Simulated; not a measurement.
## FeB2: the effect of functional

The system is FeB2.

```
CELL_PARAMETERS angstrom
3.02456 0.00000 0.00000
-1.51228 2.61935 0.00000
0.00000 0.00000 3.01463
ATOMIC_POSITIONS crystal
Fe 0.00000 0.00000 0.00000
B 0.66667 0.33333 0.50000
B 0.33333 0.66667 0.50000
```

The cell isn't the ideal one: volume scaled by 0.98.

Alike in all runs:

| Quantity | Value |
| --- | --- |
| Program | unnamed code |
| Task | single point |
| Potentials or basis | built-in PAW |
| k mesh | 10 × 10 × 9 |
| Occupations | fermi-dirac, width 0.05 eV |
| Spin | collinear spin, ferromagnetic start |
| Starting moments | [3.0, 0.0, 0.0] μB |

```tsv
functional	cutoff	pressure (GPa)	moment (μB)
r2SCAN	500 eV (not typed: the program's choice for these potentials)	?	?
LDA	420 eV (not typed: the program's choice for these potentials)	-28.1	1.30
PBE	420 eV (not typed: the program's choice for these potentials)	-9.4	2.11
PBEsol	420 eV (not typed: the program's choice for these potentials)	-16.9	1.95
```

**Question.** What does the run with functional r2SCAN give?

**Answer.** Pressure 0.4 GPa; moment 3.16 μB.

Caveats: a cell with one magnetic atom can't hold antiferromagnetic order, which such compounds often take; the PAW data sets come from PBE, with cores solved anew for the run's functional, which leaves a small shift of forces and pressure (some runs); the magnetic or orbital state may not be the lowest (some runs).

Wall-clock times with 3 atoms in the input: PBEsol single point, 4.7 s; PBE single point, 5 s; LDA single point, 7.4 s; r2SCAN single point, 13 s. They ran on one thread of Intel Xeon at 2.3 GHz. Launch command: `dft run input.yaml --threads 1 --pin off --max-ram 3584MiB --backend cpu --events-out ev --progress --plain --runs-dir out`. The times give a sense of scale, and aren't a controlled comparison. The hosts were shared, and the program was a development build.
